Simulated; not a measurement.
# Al16Cu8S: the cost of one run

Computed with an electronic-structure code (DFT PBE, scalar-relativistic, plane waves, PAW, unless a step's input says otherwise).

## 1. The structure to begin with

Symmetry: Pm, No. 6, monoclinic system. The conventional cell has a = 5.702 Å, b = 8.121 Å, c = 25.351 Å, α = 90.00°, β = 90.00°, γ = 90.00°. Al (site symmetry 1) is surrounded by 3 Cu at 2.48 Å and 4 Al at 2.85 to 2.87 Å. Around Cu (site symmetry m) lie 6 Al at 2.48 Å. Al (site symmetry m) is surrounded by 4 Cu at 2.48 Å and 6 Al at 2.85 to 2.87 Å. Only part of the 19 independent sites is listed.

Coordinates:

```
CELL_PARAMETERS angstrom
8.12135 0.00000 0.00000
0.00000 5.70219 0.00000
0.00000 0.00000 25.35101
ATOMIC_POSITIONS crystal
Al 0.00000 0.25000 0.33529
Al 0.50000 0.25000 0.33529
Al 0.00000 0.75000 0.33529
Al 0.50000 0.75000 0.33529
Cu 0.25000 0.00000 0.33529
Cu 0.75000 0.00000 0.33529
Al 0.25000 0.75000 0.41538
Al 0.75000 0.75000 0.41538
Al 0.25000 0.25000 0.41538
Al 0.75000 0.25000 0.41538
Cu 0.00000 0.50000 0.41538
Cu 0.50000 0.50000 0.41538
Al 0.00000 0.25000 0.49547
Al 0.50000 0.25000 0.49547
Al 0.00000 0.75000 0.49547
Al 0.50000 0.75000 0.49547
Cu 0.25000 0.00000 0.49547
Cu 0.75000 0.00000 0.49547
Al 0.25000 0.75000 0.57556
Al 0.75000 0.75000 0.57556
Al 0.25000 0.25000 0.57556
Al 0.75000 0.25000 0.57556
Cu 0.00000 0.50000 0.57556
Cu 0.50000 0.50000 0.57556
S 0.75000 0.25000 0.66471
```

Slab cut from the bulk at the bulk's listed lattice constants, lower half held.

## 2. Relaxing the atoms

Input file input.yaml:

```yaml
crystal:
  lattice:
    - [8.12135, 0.0, 0.0]
    - [0.0, 5.702188, 0.0]
    - [0.0, 0.0, 25.3510125998]
  atoms:
    - { symbol: Al, position: [0.0, 0.25, 0.3352923267] }
    - { symbol: Al, position: [0.5, 0.25, 0.3352923267] }
    - { symbol: Al, position: [0.0, 0.75, 0.3352923267] }
    - { symbol: Al, position: [0.5, 0.75, 0.3352923267] }
    - { symbol: Cu, position: [0.25, 0.0, 0.3352923267] }
    - { symbol: Cu, position: [0.75, 0.0, 0.3352923267] }
    - { symbol: Al, position: [0.25, 0.75, 0.415381338] }
    - { symbol: Al, position: [0.75, 0.75, 0.415381338] }
    - { symbol: Al, position: [0.25, 0.25, 0.415381338] }
    - { symbol: Al, position: [0.75, 0.25, 0.415381338] }
    - { symbol: Cu, position: [0.0, 0.5, 0.415381338] }
    - { symbol: Cu, position: [0.5, 0.5, 0.415381338] }
    - { symbol: Al, position: [0.0, 0.25, 0.4954703492] }
    - { symbol: Al, position: [0.5, 0.25, 0.4954703492] }
    - { symbol: Al, position: [0.0, 0.75, 0.4954703492] }
    - { symbol: Al, position: [0.5, 0.75, 0.4954703492] }
    - { symbol: Cu, position: [0.25, 0.0, 0.4954703492] }
    - { symbol: Cu, position: [0.75, 0.0, 0.4954703492] }
    - { symbol: Al, position: [0.25, 0.75, 0.5755593605] }
    - { symbol: Al, position: [0.75, 0.75, 0.5755593605] }
    - { symbol: Al, position: [0.25, 0.25, 0.5755593605] }
    - { symbol: Al, position: [0.75, 0.25, 0.5755593605] }
    - { symbol: Cu, position: [0.0, 0.5, 0.5755593605] }
    - { symbol: Cu, position: [0.5, 0.5, 0.5755593605] }
    - { symbol: S, position: [0.75, 0.25, 0.6647076733], spin: 2.0 }
basis:
  ecutwfc: 420.0
  fft_grid_basis: typed
kpoints:
  mp_grid: { grid: [3, 5, 1] }
hamiltonian:
  xc: pbe
  pseudopotentials: { kind: paw }
scf:
  occupations: { method: gaussian, width: 0.1 }
output:
  forces: true
  eigenvalues: true
  populations: true
efield:
  axis: 3
  dipole_correction: true
  ramp_width: 0.04
magnetization:
  spin_polarized: true
relax:
  adjacent_minimum: "off"
  f_tol: 0.04
  max_steps: 40
  constraints: [{ sites: [0, 1, 2, 3, 4, 5, 6, 7, 8, 9, 10, 11] }]
```

Launch:

```console
$ dft run input.yaml --threads 4 --pin off --max-ram 8847MiB --backend cpu --events-out ev --progress --plain --runs-dir out
```

**Question.** How long does this run take on 4 threads of Arm Neoverse V2, shared host, and how much memory does it need?

About 15 min, with a peak of 3.7 GiB.
